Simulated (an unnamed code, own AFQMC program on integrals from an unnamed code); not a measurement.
# CHGe (doublet): AFQMC on the coupled-cluster ladder at scale of all distances = 1.000, cc-pVDZ

Aim: compute CHGe (doublet) with auxiliary-field quantum Monte Carlo on the same integrals as coupled cluster, and set the energies side by side.

Method: cc-pVDZ, frozen cores; program: unnamed code, Gaussian basis, and an in-house AFQMC program on its integrals; all values are calculated.

To be run: PBE (unrestricted); r2SCAN (unrestricted); PBE0 (unrestricted); B3LYP (unrestricted); wB97M-V (unrestricted); B2PLYP (unrestricted); CCSD(T) on ROHF; CCSDT(Q) on ROHF; Phaseless AFQMC, CISD trial on ROHF; Phaseless AFQMC, single-determinant trial on ROHF; Phaseless AFQMC, first-order trial on ROHF; Phaseless AFQMC, CISD trial on ROHF; CCSD(T) on UHF; CCSDT(Q) on UHF; Phaseless AFQMC, CISD trial on UHF; Phaseless AFQMC, single-determinant trial on UHF; Phaseless AFQMC, first-order trial on UHF; Phaseless AFQMC, CISD trial on UHF.

12 further runs of the same task are left out: 12 that didn't finish.

## (1) The geometry

The geometry derives from a PBE0/def2-TZVP stationary point (not a proven minimum). All distances are scaled together. No spin-orbit coupling is included. The filled d shell of Ge may be among the frozen orbitals whatever the setting's name suggests; the logs give the count.

3 atoms, charge 0, spin multiplicity 2.

Atoms are counted from 1 here; the program's logs count them from 0.

Bond lengths: Ge1–C2 1.782 Å, Ge1–H3 1.541 Å. Angles: C2–Ge1–H3 180.0°.

## (2) PBE (unrestricted)

The input, in.yaml:

```yaml
crystal:
  periodic: [false, false, false]
  atoms:
    - {symbol: Ge, position_ang: [0.000000, 0.000000, 0.080265]}
    - {symbol: C, position_ang: [0.000000, 0.000000, -1.701841]}
    - {symbol: H, position_ang: [0.000000, 0.000000, 1.621576]}
basis:
  gaussian: {orbitals: cc-pVDZ}
magnetization: {spin_polarized: true, initial_magnetization: 1}
hamiltonian: {xc: {name: PBE}}
output: {orbitals: {seedname: orbitals}}
```

The run is started by

```bash
> dft run in.yaml --threads 1 --pin off --events-out ev --progress --plain --max-ram 1382MiB
```

The log of the run, cut to the lines that bear on the results:

```text
Functional definition: PBE
  name "PBE"
  cite "Perdew, Burke & Ernzerhof, Phys. Rev. Lett. 77, 3865 (1996) doi:10.1103/PhysRevLett.77.3865"
  parent pbe
[...]
504 factors; integrals over basis functions are off by at most 1.1e-3 eV
[...]
mean field -57554.53650030 eV, -2115.0902045200 hartree, gradient 6.0e-5 eV, S^2 0.752569; 6 other end points of the search recorded, 0 dependent functions left out
reference -57554.53652565 eV, -2115.0902054514 hartree; 20, 19 occupied and 26, 27 virtual orbitals, 504 factors
Total energy: -57554.53652565 eV, -2115.0902054514 hartree
```

Wall time 1.5 s (1 thread of Intel Xeon 6975P-C (Granite Rapids), shared host).

From the report: ⟨S²⟩ of the determinant 0.753 (pure doublet: 0.75).

## (3) r2SCAN (unrestricted)

in.yaml, as its differences from that of step 2:

```diff
@@ -9,3 +9,2 @@
 magnetization: {spin_polarized: true, initial_magnetization: 1}
-hamiltonian: {xc: {name: PBE}}
-output: {orbitals: {seedname: orbitals}}
+hamiltonian: {xc: {name: r2SCAN}}
```

Same command.

The log of the run, cut to the lines that bear on the results:

```text
Functional definition: r2SCAN
  name "r2SCAN"
  cite "Furness, Kaplan, Ning, Perdew & Sun, J. Phys. Chem. Lett. 11, 8208 (2020) doi:10.1021/acs.jpclett.0c02405"
  cite "Furness, Kaplan, Ning, Perdew & Sun, J. Phys. Chem. Lett. 11, 9248 (2020) doi:10.1021/acs.jpclett.0c03077"
  parent r2scan
[...]
504 factors; integrals over basis functions are off by at most 1.1e-3 eV
[...]
mean field -57563.40075082 eV, -2115.4159597184 hartree, gradient 8.8e-6 eV, S^2 0.756162; 6 other end points of the search recorded, 0 dependent functions left out
reference -57563.40075924 eV, -2115.4159600277 hartree; 20, 19 occupied and 26, 27 virtual orbitals, 504 factors
Total energy: -57563.40075924 eV, -2115.4159600277 hartree
```

Run time: 2.6 s. Hardware: 1 thread of Intel Xeon 6975P-C (Granite Rapids), shared host.

From the report: ⟨S²⟩ of the determinant 0.756 (pure doublet: 0.75).

## (4) PBE0 (unrestricted)

in.yaml, as its differences from that of step 3:

```diff
@@ -9,2 +9,3 @@
 magnetization: {spin_polarized: true, initial_magnetization: 1}
-hamiltonian: {xc: {name: r2SCAN}}
+hamiltonian: {xc: {name: PBE0}}
+output: {orbitals: {seedname: orbitals}}
```

Same command.

The log of the run, cut to the lines that bear on the results:

```text
Functional definition: PBE0
  name "PBE0"
  cite "Adamo & Barone, J. Chem. Phys. 110, 6158 (1999) doi:10.1063/1.478522"
  cite "Perdew, Burke & Ernzerhof, Phys. Rev. Lett. 77, 3865 (1996) doi:10.1103/PhysRevLett.77.3865"
  parent pbe
[...]
504 factors; integrals over basis functions are off by at most 1.1e-3 eV
[...]
mean field -57555.72731584 eV, -2115.1339661839 hartree, gradient 2.2e-6 eV, S^2 0.755321; 4 other end points of the search recorded, 0 dependent functions left out
reference -57555.72733479 eV, -2115.1339668804 hartree; 20, 19 occupied and 26, 27 virtual orbitals, 504 factors
Total energy: -57555.72733479 eV, -2115.1339668804 hartree
```

Wall time 1.8 s (1 thread of Intel Xeon 6975P-C (Granite Rapids), shared host).

From the report: ⟨S²⟩ of the determinant 0.755 (pure doublet: 0.75).

## (5) B3LYP (unrestricted)

in.yaml, as its differences from that of step 4:

```diff
@@ -9,3 +9,2 @@
 magnetization: {spin_polarized: true, initial_magnetization: 1}
-hamiltonian: {xc: {name: PBE0}}
-output: {orbitals: {seedname: orbitals}}
+hamiltonian: {xc: {name: B3LYP}}
```

Same command.

The log of the run, cut to the lines that bear on the results:

```text
Functional definition: B3LYP
  name "B3LYP"
  cite "Stephens, Devlin, Chabalowski & Frisch, J. Phys. Chem. 98, 11623 (1994) doi:10.1021/j100096a001"
  cite "Becke, Phys. Rev. A 38, 3098 (1988) doi:10.1103/PhysRevA.38.3098"
  cite "Lee, Yang & Parr, Phys. Rev. B 37, 785 (1988) doi:10.1103/PhysRevB.37.785"
  cite "Vosko, Wilk & Nusair, Can. J. Phys. 58, 1200 (1980) doi:10.1139/p80-159"
[...]
504 factors; integrals over basis functions are off by at most 1.1e-3 eV
[...]
mean field -57565.59500679 eV, -2115.4965971377 hartree, gradient 1.8e-5 eV, S^2 0.754582; 5 other end points of the search recorded, 0 dependent functions left out
reference -57565.59518318 eV, -2115.4966036201 hartree; 20, 19 occupied and 26, 27 virtual orbitals, 504 factors
Total energy: -57565.59518318 eV, -2115.4966036201 hartree
```

Wall time 1.9 s (1 thread of Intel Xeon 6975P-C (Granite Rapids), shared host).

From the report: ⟨S²⟩ of the determinant 0.755 (pure doublet: 0.75).

## (6) wB97M-V (unrestricted)

in.yaml, as its differences from that of step 5:

```diff
@@ -9,2 +9,3 @@
 magnetization: {spin_polarized: true, initial_magnetization: 1}
-hamiltonian: {xc: {name: B3LYP}}
+hamiltonian: {xc: {name: wB97M-V}}
+output: {orbitals: {seedname: orbitals}}
```

Same command.

The log of the run, cut to the lines that bear on the results:

```text
Functional definition: wB97M-V
  name "wB97M-V"
  cite "Mardirossian & Head-Gordon, J. Chem. Phys. 144, 214110 (2016) doi:10.1063/1.4952647"
  cite "Becke, J. Chem. Phys. 107, 8554 (1997) doi:10.1063/1.475007"
  cite "Vydrov & Van Voorhis, J. Chem. Phys. 133, 244103 (2010) doi:10.1063/1.3521275"
  # Of w^i u^j: cxij and so on, Table III.
[...]
  gx(w, u) = 1 - cx + cx01*u + cx10*w
[...]
504 factors; integrals over basis functions are off by at most 1.1e-3 eV
141 factors; integrals over basis functions are off by at most 9.0e-6 eV
[...]
mean field -57560.53310161 eV, -2115.3105755536 hartree, gradient 9.5e-6 eV, S^2 0.764414; 3 other end points of the search recorded, 0 dependent functions left out
reference -57560.53313084 eV, -2115.3105766276 hartree; 20, 19 occupied and 26, 27 virtual orbitals, 504 factors
Total energy: -57560.53313084 eV, -2115.3105766276 hartree
```

Wall time 4.5 s (1 thread of Intel Xeon 6975P-C (Granite Rapids), shared host).

From the report: ⟨S²⟩ of the determinant 0.764 (pure doublet: 0.75).

## (7) B2PLYP (unrestricted)

in.yaml, as its differences from that of step 6:

```diff
@@ -9,3 +9,3 @@
 magnetization: {spin_polarized: true, initial_magnetization: 1}
-hamiltonian: {xc: {name: wB97M-V}}
-output: {orbitals: {seedname: orbitals}}
+hamiltonian: {xc: {name: B2PLYP}}
+correlation: {electrons: outside_noble_gas}
```

The command is unchanged.

The log of the run, cut to the lines that bear on the results:

```text
Functional definition: B2PLYP
  name "B2PLYP"
  cite "Grimme, J. Chem. Phys. 124, 034108 (2006) doi:10.1063/1.2148954"
  cite "Becke, Phys. Rev. A 38, 3098 (1988) doi:10.1103/PhysRevA.38.3098"
  cite "Lee, Yang & Parr, Phys. Rev. B 37, 785 (1988) doi:10.1103/PhysRevB.37.785"
[...]
504 factors; integrals over basis functions are off by at most 1.1e-3 eV
[...]
mean field -57549.79541258 eV, -2114.9159727599 hartree, gradient 4.4e-6 eV, S^2 0.869484; 4 other end points of the search recorded, 0 dependent functions left out
15 core orbitals not correlated: weight in the atoms' cores, before any rotation towards them, 0.998 or more for the frozen orbitals, at most 0.002 for the correlated occupied ones
reference -57549.79552455 eV, -2114.9159768747 hartree; 5, 4 occupied and 26, 27 virtual orbitals, 504 factors
second order -7.43969178 eV of doubles, -0.00000000 eV of singles
Total energy: -57551.80424133 eV, -2114.9897958548 hartree
```

Run time: 1.9 s. Hardware: 1 thread of Intel Xeon 6975P-C (Granite Rapids), shared host.

From the report: ⟨S²⟩ of the determinant 0.869 (pure doublet: 0.75).

## (8) CCSD(T) on ROHF

in.yaml, as its differences from that of step 7:

```diff
@@ -8,4 +8,3 @@
   gaussian: {orbitals: cc-pVDZ}
-magnetization: {spin_polarized: true, initial_magnetization: 1}
-hamiltonian: {xc: {name: B2PLYP}}
-correlation: {electrons: outside_noble_gas}
+magnetization: {spin_polarized: false, initial_magnetization: 1}
+correlation: {method: ccsd_t, electrons: outside_noble_gas, hamiltonian_folder: ham}
```

The command is unchanged.

The log of the run, cut to the lines that bear on the results:

```text
Functional definition: HF
  name "HF"
  cite "Fock, Z. Phys. 61, 126 (1930) doi:10.1007/BF01340294"
  parent pbe
[...]
504 factors; integrals over basis functions are off by at most 1.1e-3 eV
[...]
mean field -57512.53102685 eV, -2113.5465318429 hartree, gradient 2.0e-6 eV, S^2 0.750000; 8 other end points of the search recorded, 0 dependent functions left out
[...]
15 core orbitals not correlated: weight in the atoms' cores, before any rotation towards them, 0.999 or more for the frozen orbitals, at most 0.001 for the correlated occupied ones
reference -57512.53102685 eV, -2113.5465318429 hartree; 5, 4 occupied and 26, 27 virtual orbitals, 504 factors
second order -5.67753310 eV of doubles, -0.03530965 eV of singles
cycle   1  -6.31667040 eV  change    7.4e-8 eV  update   4.6e-6
perturbative correction -0.39776147 eV, -0.0146174645 hartree
Total energy: -57519.24545872 eV, -2113.7932826632 hartree
```

Wall time 5.5 s (1 thread of Intel Xeon 6975P-C (Granite Rapids), shared host).

From the report: correlation -6.7144 eV; T1 0.036; largest double amplitude 0.15.

This run also writes the integrals to the folder ham.

## (9) CCSDT(Q) on ROHF

in.yaml, as its differences from that of step 8:

```diff
@@ -9,2 +9,2 @@
 magnetization: {spin_polarized: false, initial_magnetization: 1}
-correlation: {method: ccsd_t, electrons: outside_noble_gas, hamiltonian_folder: ham}
+correlation: {method: ccsdt_q, electrons: outside_noble_gas}
```

The command is unchanged.

The log of the run, cut to the lines that bear on the results:

```text
Functional definition: HF
  name "HF"
  cite "Fock, Z. Phys. 61, 126 (1930) doi:10.1007/BF01340294"
  parent pbe
[...]
866 factors; integrals over basis functions are off by at most 2.4e-7 eV
[...]
mean field -57512.53114117 eV, -2113.5465360444 hartree, gradient 1.6e-6 eV, S^2 0.750000; 7 other end points of the search recorded, 0 dependent functions left out
[...]
reference -57512.53114117 eV, -2113.5465360444 hartree; 5, 4 occupied and 26, 27 virtual orbitals, 866 factors
second order -5.67755830 eV of doubles, -0.03530979 eV of singles
cycle   1  -5.86302936 eV  change   -1.5e-1 eV  update   1.3e-1
[...]
cycle  21  -6.74370872 eV  change   -2.4e-7 eV  update   9.8e-7
perturbative correction -0.05014099 eV, -0.0018426473 hartree
Total energy: -57519.32499089 eV, -2113.7962054163 hartree
```

Wall time 11 s (1 thread of Intel Xeon 6975P-C (Granite Rapids), shared host).

From the report: correlation -6.7938 eV; T1 0.037; largest double amplitude 0.17.

## (10) Phaseless AFQMC, CISD trial on ROHF

It reads the integrals that the CCSD(T) run on this determinant wrote.

The run is started by

```bash
> afqmc ham --method phaseless --trial cisd --walkers 60 --populations 1 --least-time 40 --time-step 0.005 --steps-per-block 50 --equilibration-blocks 28 --max-blocks 300 --target-error 0.00036 --factor-cut 1e-05 --start spin_pure --seed 4650 --release-times 0.24,0.51,0.99,1.62,2.4 --release-step 0.03 --release-every 4 --taylor-order 6
```

The log of the run:

```text
orbitals 31  electrons 5 4  factors 237 of 504
reference energy -2113.54653184 Eh
CCSD correlation -0.23213315 Eh in 15 cycles, weight of the determinant in the CISD state 0.8333
energy of the start -2113.778664 Eh
 block  time / (1/Eh)  mean weight  energy / Eh
     1     0.250  1.0023  -2113.776665
     2     0.500  0.9995  -2113.777941
     3     0.750  1.0010  -2113.779510
     4     1.000  0.9994  -2113.780455
     5     1.250  1.0004  -2113.781103
     6     1.500  0.9996  -2113.780832
     7     1.750  0.9982  -2113.789464
     8     2.000  0.9994  -2113.790305
     9     2.250  0.9973  -2113.791463
    10     2.500  0.9984  -2113.786780
    17     4.250  1.0012  -2113.783797
    25     6.250  1.0000  -2113.797108
    33     8.250  0.9996  -2113.786871
    41    10.250  1.0004  -2113.789402
    49    12.250  0.9996  -2113.793450
    57    14.250  1.0019  -2113.786640
    65    16.250  1.0026  -2113.786821
    73    18.250  1.0030  -2113.789201
    81    20.250  0.9989  -2113.794478
    89    22.250  1.0010  -2113.807088
    97    24.250  0.9982  -2113.789008
   105    26.250  1.0005  -2113.791772
   113    28.250  0.9994  -2113.789852
   121    30.250  0.9991  -2113.794950
   129    32.250  1.0008  -2113.792465
   137    34.250  1.0013  -2113.788030
   145    36.250  1.0003  -2113.786394
   153    38.250  0.9994  -2113.782938
   161    40.250  1.0005  -2113.790250
   169    42.250  1.0002  -2113.805319
   177    44.250  0.9993  -2113.804310
   185    46.250  1.0007  -2113.794061
   193    48.250  1.0012  -2113.798609
   201    50.250  1.0012  -2113.799024
   209    52.250  1.0042  -2113.790799
   217    54.250  1.0020  -2113.787352
   225    56.250  0.9985  -2113.834572
   233    58.250  1.0023  -2113.787681
   241    60.250  1.0012  -2113.791495
   249    62.250  0.9998  -2113.810136
   257    64.250  1.0002  -2113.791717
   265    66.250  0.9998  -2113.794633
   273    68.250  1.0016  -2113.799346
   281    70.250  0.9998  -2113.814701
   289    72.250  1.0023  -2113.782714
   297    74.250  0.9996  -2113.786335
   305    76.250  0.9971  -2113.788415
   313    78.250  0.9993  -2113.787034
   321    80.250  1.0014  -2113.793727
blocks merged  error / Eh  count
     1  0.000564  300
     2  0.000707  150
     4  0.000892  75
     8  0.000972  37
    16  0.001095  18
    32  0.001133  9
released: time / (1/Eh)  energy / Eh  error  mean overlap
  0.24  -2113.793871  0.001148  1.0156
  0.51  -2113.794491  0.000904  1.0158
  0.99  -2113.794400  0.000825  1.0267
  1.62  -2113.796369  0.000899  1.0080
  2.40  -2113.796350  0.001015  1.0162
energy -2113.794006 +/- 0.001095 Eh
```

Energy -57519.2652 ± 0.0298 eV. The run doesn't count as converged. Caveats: constraint bias not in the error; error above the target.

## (11) Phaseless AFQMC, single-determinant trial on ROHF

It reads the integrals that the CCSD(T) run on this determinant wrote.

The run is started by

```bash
> afqmc ham --method phaseless --trial hf --walkers 120 --populations 1 --least-time 40 --time-step 0.005 --steps-per-block 20 --equilibration-blocks 112 --max-blocks 600 --target-error 0.00108 --factor-cut 1e-05 --start spin_pure --seed 1978 --taylor-order 6
```

The log of the run:

```text
orbitals 31  electrons 5 4  factors 237 of 504
reference energy -2113.54653184 Eh
CCSD correlation -0.23213315 Eh in 15 cycles, weight of the determinant in the CISD state 0.8333
energy of the start -2113.546538 Eh
 block  time / (1/Eh)  mean weight  energy / Eh
     1     0.100  1.0017  -2113.581763
     2     0.200  1.0031  -2113.606528
     3     0.300  1.0013  -2113.633218
     4     0.400  1.0009  -2113.646684
     5     0.500  1.0011  -2113.665257
     6     0.600  1.0008  -2113.682369
     7     0.700  0.9985  -2113.703651
     8     0.800  1.0004  -2113.715966
     9     0.900  1.0005  -2113.719221
    10     1.000  0.9995  -2113.736765
    18     1.800  0.9991  -2113.746826
    35     3.500  0.9996  -2113.787046
    52     5.200  0.9988  -2113.797052
    69     6.900  1.0005  -2113.807376
    86     8.600  1.0013  -2113.764119
   103    10.300  0.9999  -2113.759624
   120    12.000  1.0014  -2113.766051
   137    13.700  0.9982  -2113.766080
   154    15.400  0.9999  -2113.850689
   171    17.100  0.9998  -2113.775093
   188    18.800  1.0001  -2113.789762
   205    20.500  0.9978  -2113.782988
   222    22.200  0.9991  -2113.778804
   239    23.900  1.0009  -2113.801939
   256    25.600  0.9992  -2113.768580
   273    27.300  0.9987  -2113.763822
   290    29.000  1.0013  -2113.765902
   307    30.700  0.9999  -2113.808393
   324    32.400  0.9998  -2113.781668
   341    34.100  0.9991  -2113.782475
   358    35.800  0.9998  -2113.806101
   375    37.500  1.0003  -2113.764293
   392    39.200  0.9992  -2113.754197
   409    40.900  0.9996  -2113.806863
   426    42.600  0.9984  -2113.821289
   443    44.300  0.9990  -2113.797065
   460    46.000  0.9998  -2113.795906
   477    47.700  1.0002  -2113.807182
   494    49.400  1.0003  -2113.774227
   511    51.100  0.9979  -2113.777009
   528    52.800  0.9988  -2113.803675
   545    54.500  1.0008  -2113.794211
   562    56.200  1.0009  -2113.805968
   579    57.900  0.9987  -2113.787275
   596    59.600  1.0010  -2113.769547
   613    61.300  0.9986  -2113.757046
   630    63.000  1.0016  -2113.758924
   647    64.700  1.0004  -2113.798841
   664    66.400  1.0007  -2113.797444
   681    68.100  0.9996  -2113.762859
   698    69.800  0.9999  -2113.737847
blocks merged  error / Eh  count
     1  0.000888  600
     2  0.001156  300
     4  0.001510  150
     8  0.001873  75
    16  0.002014  37
    32  0.002226  18
    64  0.002366  9
energy -2113.784352 +/- 0.002226 Eh
```

Energy -57519.0024 ± 0.0606 eV. Caveats: constraint bias not in the error; error above the target.

## (12) Phaseless AFQMC, first-order trial on ROHF (settings varied)

It reads the integrals that the CCSD(T) run on this determinant wrote.

The run is started by

```bash
> afqmc ham --method phaseless --trial mp1 --walkers 20 --populations 1 --least-time 40 --time-step 0.01 --steps-per-block 10 --equilibration-blocks 60 --max-blocks 400 --target-error 0.00072 --factor-cut 1e-05 --start spin_pure --seed 5642 --taylor-order 4
```

The log of the run:

```text
orbitals 31  electrons 5 4  factors 237 of 504
reference energy -2113.54653184 Eh
CCSD correlation -0.23213315 Eh in 15 cycles, weight of the determinant in the CISD state 0.8333
energy of the start -2113.755182 Eh
 block  time / (1/Eh)  mean weight  energy / Eh
     1     0.100  1.0020  -2113.754670
     2     0.200  0.9967  -2113.754656
     3     0.300  1.0001  -2113.756547
     4     0.400  1.0073  -2113.762401
     5     0.500  1.0018  -2113.762630
     6     0.600  0.9997  -2113.760653
     7     0.700  1.0022  -2113.765336
     8     0.800  0.9987  -2113.768985
     9     0.900  0.9912  -2113.770466
    10     1.000  1.0019  -2113.770317
    12     1.200  1.0010  -2113.769492
    23     2.300  1.0000  -2113.779607
    34     3.400  0.9984  -2113.785871
    45     4.500  1.0100  -2113.792073
    56     5.600  1.0008  -2113.781987
    67     6.700  0.9999  -2113.781907
    78     7.800  0.9962  -2113.781680
    89     8.900  1.0020  -2113.797720
   100    10.000  0.9981  -2113.791853
   111    11.100  0.9904  -2113.830421
   122    12.200  0.9999  -2113.841146
   133    13.300  1.0072  -2113.822051
   144    14.400  1.0044  -2113.772952
   155    15.500  0.9967  -2113.785802
   166    16.600  1.0000  -2113.803210
   177    17.700  0.9978  -2113.775009
   188    18.800  0.9998  -2113.796431
   199    19.900  0.9973  -2113.806501
   210    21.000  0.9990  -2113.806737
   221    22.100  1.0069  -2113.791097
   232    23.200  1.0020  -2113.805223
   243    24.300  1.0064  -2113.792260
   254    25.400  0.9943  -2113.800866
   265    26.500  0.9949  -2113.781171
   276    27.600  0.9990  -2113.778337
   287    28.700  1.0097  -2113.821666
   298    29.800  0.9987  -2113.786207
   309    30.900  0.9955  -2113.817250
   320    32.000  0.9958  -2113.790228
   331    33.100  1.0041  -2113.779721
   342    34.200  0.9994  -2113.806564
   353    35.300  0.9967  -2113.793341
   364    36.400  1.0006  -2113.798788
   375    37.500  1.0042  -2113.782652
   386    38.600  1.0042  -2113.794986
   397    39.700  0.9975  -2113.790764
   408    40.800  0.9964  -2113.815808
   419    41.900  0.9998  -2113.797039
   430    43.000  0.9951  -2113.799666
   441    44.100  1.0002  -2113.787170
   452    45.200  0.9990  -2113.785225
blocks merged  error / Eh  count
     1  0.000768  400
     2  0.000997  200
     4  0.001264  100
     8  0.001584  50
    16  0.001904  25
    32  0.002168  12
energy -2113.796574 +/- 0.001904 Eh
```

Energy -57519.3350 ± 0.0518 eV. Caveats: constraint bias not in the error; error above the target.

[end of part 1 of 2]
